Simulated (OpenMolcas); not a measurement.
# Ru³⁺ among point charges: CASSCF and CASPT2 levels and susceptibility

Aim: the splitting of the states of Ru³⁺ in the field of 6 point charges, its lowest levels with spin-orbit coupling and its magnetic susceptibility.

The numbers are computed with OpenMolcas 26.06 (state-averaged CASSCF and CASPT2, spin-orbit coupling by RASSI with atomic mean-field integrals), except any that are marked as measured or tabulated.

## 1. The atom as given

```
Species                           : Ru³⁺ (ruthenium, Z = 44, 41 electrons)
Basis                             : ANO-RCC-VDZP [6s5p3d1f], 43 functions
Scalar Hamiltonian                : DKH2, point nucleus
Inactive shells                   : 1s 2s 2p 3s 3p 3d 4s 4p
Active space                      : 5 electrons in 5 orbitals (4d)
Some configurations of this space : 4d⁵
Orbitals                          : optimised for each spin and parity, averaged over all roots
```

Outer shells as boxes (Hund's rule):

4d5
```
4d [↑ ][↑ ][↑ ][↑ ][↑ ]
```

The ion sits among 6 point charges of -0.85 e arranged as an octahedron (Oh), 1.95 Å from the ion.

The work runs as a chain of OpenMolcas steps in one folder; each step below is one input file. Labels, J, g values, rates, χT and fits are worked out afterwards by a script from the matrices that RASSI stores. The input lists half of the charges; inversion (Group=XYZ) makes the rest.

## 2. Basis and integrals

Input file a.inp:

```
&GATEWAY
Coord
1

Ru 0.0 0.0 0.0
Basis=ANO-RCC-VDZP
Group=XYZ
NoMove
AngMom=0.0 0.0 0.0
AMFI
XField
3 Angstrom 0
1.950000 0.000000 0.000000 -0.850000
0.000000 1.950000 0.000000 -0.850000
0.000000 0.000000 1.950000 -0.850000
&SEWARD
```

Command:

```console
$ OMP_NUM_THREADS=1 MOLCAS_MEM=1689 MOLCAS_PROJECT=a pymolcas a.inp > a.log
```

The log of the run:

```text
Basis set label: RU.ANO-RCC...6S5P3D1F.

      Electronic valence basis set:
      ------------------
      Associated Effective Charge  44.000000 au
      Associated Actual Charge     44.000000 au
      Nuclear Model: Point charge

      Shell  nPrim  nBasis  Cartesian Spherical Contaminant
         s      21       6        X
         p      18       5        X
         d      13       3                 X
         f       6       1                 X
                  Relativistic Douglas-Kroll-Hess integrals:
                    - DKH order of Hamiltonian: 2
                    - DKH order of Properties : 0
                  Atomic mean-field integrals
```

## 3. CASSCF: sextets of even parity, 1 root

Input file a.inp:

```
&RASSCF
FileOrb=start.orb
Symmetry=1
Spin=6
nActEl=5 0 0
Inactive=9 9
Ras2=5 0
CIRoot=1 1 1
SDav=1
CIMx=300
Iter=120 100
PrWF=0.3
OrbListing=Nothing
MaxOrb=0
>>> COPY $Project.JobIph JOB001
```

start.orb holds the contracted functions of the basis, ordered by shell, or the orbitals of the step before.

The log of the run:

```text
Wave function specifications:
      -----------------------------

      Number of closed shell electrons          36
      Number of electrons in active shells       5
      Max number of holes in RAS1 space          0
      Max nr of electrons in RAS3 space          0
      Number of inactive orbitals               18
      Number of active orbitals                  5
      Number of secondary orbitals              20
      Spin quantum number                      2.5
      State symmetry                             1
Orbital specifications:
      -----------------------

      Symmetry species                           1   2
                                                ag  au
      Frozen orbitals                            0   0
      Inactive orbitals                          9   9
      Active orbitals                            5   0
      RAS1 orbitals                              0   0
      RAS2 orbitals                              5   0
      RAS3 orbitals                              0   0
      Secondary orbitals                         7  13
      Deleted orbitals                           0   0
      Number of basis functions                 21  22
      Number of CSFs                             1
      Number of root(s) required                 1
      Iter CI   SX   CI       RASSCF       Energy    max ROT     max BLB   max BLB  Level Ln srch  Step   QN
          iter iter root      energy       change     param      element    value   shift minimum  type update
 Nr of preliminary CI iterations:   1
      Total energies have been shifted. Add                -4000.00 au
        1   1    6    1  -529.54949664    0.00E+00   1.73E-01*  14  21 1  2.68E-01*  0.01   0.00    SX    NO
        2   1    5    1  -529.71938023   -1.70E-01*  3.57E-02    9  15 2  1.41E-01*  0.17   0.00    SX    NO
        3   1    5    1  -529.73210214   -1.27E-02*  1.48E-02    9  15 2 -2.83E-02*  0.12   0.00    SX    NO
        4   1    5    1  -529.73336750   -1.27E-03*  4.97E-03    7  13 2  1.37E-02*  0.14   0.00    SX    NO
        5   1    5    1  -529.73353933   -1.72E-04*  1.35E-03    9  15 2 -4.45E-03*  0.13   0.74    QN   YES
        6   1    3    1  -529.73356498   -2.56E-05*  2.92E-05    8  14 2  4.52E-05   0.13   1.00    QN   YES
        7   1    3    1  -529.73356498   -6.50E-09   5.30E-06    8  14 2  1.17E-05   0.13   1.20    QN   YES
      Convergence after  7 iterations
        8   1    3    1  -529.73356498   -2.16E-10   5.30E-06    8  11 2 -1.95E-07   0.13   1.20    QN   YES
      Natural orbitals and occupation numbers for root  1
      sym 1:   1.000000   1.000000   1.000000   1.000000   1.000000
::    RASSCF root number  1 Total energy:  -4529.73356498
```

## 4. CASSCF: quartets of even parity, 24 roots

Input file a.inp:

```
&RASSCF
FileOrb=start.orb
Symmetry=1
Spin=4
nActEl=5 0 0
Inactive=9 9
Ras2=5 0
CIRoot=24 24 1
SDav=24
CIMx=300
Iter=120 100
PrWF=0.3
OrbListing=Nothing
MaxOrb=0
>>> COPY $Project.JobIph JOB002
```

The log of the run (excerpt; [...] marks lines left out):

```text
[...]
      Number of active orbitals                  5
[...]
      Spin quantum number                      1.5
[...]
      Active orbitals                            5   0
[...]
      Number of CSFs                            24
      Number of root(s) required                24
[...]
      Convergence after  7 iterations
[...]
      Natural orbitals and occupation numbers for root  1
      sym 1:   1.016973   1.721546   0.268673   1.134662   0.858145
      Natural orbitals and occupation numbers for root  2
      sym 1:   1.017361   1.130424   0.264998   1.725324   0.861892
      Natural orbitals and occupation numbers for root  3
      sym 1:   1.848147   1.008764   0.984786   1.006920   0.151383
::    RASSCF root number  1 Total energy:  -4529.62301668
::    RASSCF root number  2 Total energy:  -4529.62301668
::    RASSCF root number  3 Total energy:  -4529.62301668
[...]
::    RASSCF root number 21 Total energy:  -4529.52480466
::    RASSCF root number 22 Total energy:  -4529.51969117
::    RASSCF root number 23 Total energy:  -4529.51969117
::    RASSCF root number 24 Total energy:  -4529.51969117
```

## 5. Reference wave functions, doublets of even parity, 75 roots

Input file a.inp:

```
&RASSCF
FileOrb=start.orb
Symmetry=1
Spin=2
nActEl=5 0 0
Inactive=9 9
Ras2=5 0
CIRoot=75 75 1
SDav=75
CIMx=300
Iter=120 100
PrWF=0.3
OrbListing=Nothing
MaxOrb=0
>>> COPY $Project.JobIph JOB003
```

The log of the run (excerpt; [...] marks lines left out):

```text
[...]
      Number of active orbitals                  5
[...]
      Spin quantum number                      0.5
[...]
      Active orbitals                            5   0
[...]
      Number of CSFs                            75
      Number of root(s) required                75
[...]
      Convergence after  7 iterations
[...]
      Natural orbitals and occupation numbers for root  1
      sym 1:   1.755136   1.757216   0.266862   1.082317   0.138469
      Natural orbitals and occupation numbers for root  2
      sym 1:   1.756634   1.754822   0.138347   1.082862   0.267335
      Natural orbitals and occupation numbers for root  3
      sym 1:   1.081425   1.755862   0.138658   1.757951   0.266104
::    RASSCF root number  1 Total energy:  -4529.57731234
::    RASSCF root number  2 Total energy:  -4529.57731234
::    RASSCF root number  3 Total energy:  -4529.57731234
[...]
::    RASSCF root number 27 Total energy:  -4529.51827532
::    RASSCF root number 28 Total energy:  -4529.51827532
::    RASSCF root number 29 Total energy:  -4529.51674676
::    RASSCF root number 30 Total energy:  -4529.51674676
```

## 6. RASSI: spin-orbit coupling between the states

Input file a.inp:

```
&RASSI
NrOfJobIphs=3 1 24 75
1
1 2 3 4 5 6 7 8 9 10 11 12 13 14 15 16 17 18 19 20 21 22 23 24
1 2 3 4 5 6 7 8 9 10 11 12 13 14 15 16 17 18 19 20 21 22 23 24 25 26 27
28 29 30 31 32 33 34 35 36 37 38 39 40 41 42 43 44 45 46 47 48 49 50 51
52 53 54 55 56 57 58 59 60 61 62 63 64 65 66 67 68 69 70 71 72 73 74 75
IphNames
JOB001
JOB002
JOB003
EJob
SpinOrbit
DIPRint=1.0
SOCoupling=1000.0
Subsets=2
Property=9
'ANGMOM' 1 'ANGMOM' 2 'ANGMOM' 3 'MLTPL  1' 1 'MLTPL  1' 2 'MLTPL  1' 3
'AMFI' 1 'AMFI' 2 'AMFI' 3
SOProperty=3
'ANGMOM' 1 'ANGMOM' 2 'ANGMOM' 3
```

Command:

```console
$ OMP_NUM_THREADS=1 MOLCAS_MEM=1689 MOLCAS_PROJECT=a pymolcas a.inp > a.log
```

The log of the run (excerpt; [...] marks lines left out):

```text
SPIN-FREE ENERGIES:
  (Shifted by EMIN (a.u.) =      -4529.7335649833)
 SF State       Relative EMIN(au)   Rel lowest level(eV)    D:o, cm**(-1)      L_eff
     1             0.0000000000        0.0000000000              0.0000         0.0
     2             0.1105483012        3.0081725237          24262.5477         3.4
     3             0.1105483012        3.0081725237          24262.5477         3.4
     4             0.1105483012        3.0081725237          24262.5477         3.4
     5             0.1205820921        3.2812058818          26464.7102         4.0
     6             0.1205820921        3.2812058818          26464.7102         4.0
     7             0.1205820921        3.2812058818          26464.7102         4.0
     8             0.1237844287        3.3683459018          27167.5419         4.0
     9             0.1237844287        3.3683459018          27167.5419         4.0
    10             0.1241583769        3.3785215494          27249.6140         4.0
[...]
Eigenvalues of complex Hamiltonian:
   -----------------------------------
  (Shifted by EMIN (a.u.) =      -4529.7335649833)
 SO State       Relative EMIN(au)   Rel lowest level(eV)    D:o, cm**(-1)     J-value
     1            -0.0011140819        0.0000000000              0.0000         2.0
     2            -0.0011140819        0.0000000000              0.0000         2.0
     3            -0.0011133868        0.0000189143              0.1526         1.5
     4            -0.0011133868        0.0000189143              0.1526         2.1
     5            -0.0011133868        0.0000189143              0.1526         2.3
     6            -0.0011133868        0.0000189143              0.1526         1.9
     7             0.1074013464        2.9528552320          23816.3836         3.1
     8             0.1074013464        2.9528552320          23816.3836         3.1
     9             0.1086649561        2.9872398048          24093.7139         3.2
    10             0.1086649561        2.9872398048          24093.7139         3.2
    11             0.1086649561        2.9872398049          24093.7139         3.3
[...]
```

Time for these steps: 26 s (1 thread of Arm Neoverse V1, shared host).

Spin-free states, with their symmetry labels:

| state | degeneracy | E (cm-1) | free-ion L (%) |
| --- | --- | --- | --- |
| 6A1 | 1 | 0 | S (100) |
| 4T1 | 3 | 24263 | G (72) |
| 4T2 | 3 | 26465 | G (96) |
| 4E | 2 | 27168 | G (100) |
| 4A1 | 1 | 27250 | G (100) |
| 4T2 | 3 | 32370 | D (92) |
| 4E | 2 | 33584 | D (100) |
| 2T2 | 3 | 34293 | I (57) |
| 4T1 | 3 | 34351 | P (73) |
| 2A2 | 1 | 36427 | I (77) |
| 2T1 | 3 | 36790 | I (82) |
| 2T2 | 3 | 37357 | I (81) |
| 2E | 2 | 38091 | I (91) |
| 2A1 | 1 | 38953 | I (100) |
| 2T2 | 3 | 41488 | D (43) |
| 2E | 2 | 42437 | D (71) |
| 2T1 | 3 | 43878 | F (62) |
| 4T1 | 3 | 45155 | F (98) |
| 2T2 | 3 | 45735 | G (37) |
| 4A2 | 1 | 45818 | F (100) |
| 2A2 | 1 | 46768 | F (78) |
| 4T2 | 3 | 46940 | F (90) |
| 2T1 | 3 | 47251 | H (75) |
| 2E | 2 | 47586 | G (64) |

With spin-orbit coupling:

```tsv
E (cm-1)	Degeneracy	Label	2S+1	g
0.0	2	Γ7	6	3.33 3.33 3.33
0.2	4	Γ8	6	
23816	2	Γ7	4	2.31 2.31 2.31
24094	4	Γ8	4	
24225	4	Γ8	4	
24477	2	Γ6	4	2.78 2.78 2.78
25960	2	Γ7	4	1.82 1.82 1.82
26285	4	Γ8	4	
26639	2	Γ6	4	4.43 4.43 4.43
26701	4	Γ8	4	
27094	4	Γ8	4	
27110	2	Γ7	4	2.23 2.23 2.23
27247	2	Γ6	4	1.03 1.03 1.03
27284	4	Γ8	4	
31270	4	Γ8	4	
31868	2	Γ6	4	2.06 2.06 2.06
32172	4	Γ8	4	
32379	2	Γ7	4	1.87 1.87 1.87
32934	4	Γ8	4	
32945	2	Γ7	4	2.78 2.78 2.78
33396	2	Γ6	4	0.62 0.62 0.62
33517	2	Γ7	2	2.12 2.12 2.12
34749	4	Γ8	2	
34887	4	Γ8	4
```

The table of states holds 24 of 43 computed; the rest, higher up, is left out. Principal g values are given for doublets only; a zero marks a field direction without first-order Zeeman splitting.

Powder χT (cm³ K/mol): 4.37 at 2 K, 4.37 at 5 K, 4.37 at 10 K, 4.37 at 20 K, 4.37 at 50 K, 4.37 at 100 K, 4.37 at 150 K, 4.37 at 200 K, 4.37 at 250 K, 4.37 at 300 K.

A ligand-field fit to the states below 45000 cm-1 gives 10Dq = 4979 cm-1, B = 898 cm-1 and C = 3606 cm-1 (C/B = 4.02), with a deviation of 89 cm-1.

Orbitals of the lowest block (energies include the constant potential of the surroundings):

| shell | space | energy (hartree) | mean occupation | ⟨r²⟩ (bohr²) |
| --- | --- | --- | --- | --- |
| 1s | inactive | -816.6829 | 2.000 | 0.00147 |
| 2s | inactive | -120.2808 | 2.000 | 0.0249 |
| 2p | inactive | -107.5329 | 6.000 | 0.0197 |
| 3s | inactive | -22.3667 | 2.000 | 0.183 |
| 3p | inactive | -18.0545 | 6.000 | 0.187 |
| 3d | inactive | -11.0966 | 10.000 | 0.175 |
| 4s | inactive | -3.3345 | 2.000 | 1.18 |
| 4p | inactive | -2.0174 | 6.000 | 1.42 |
| 4d | RAS2 |  | 5.000 | 2.46 |

[end of part 1 of 2]
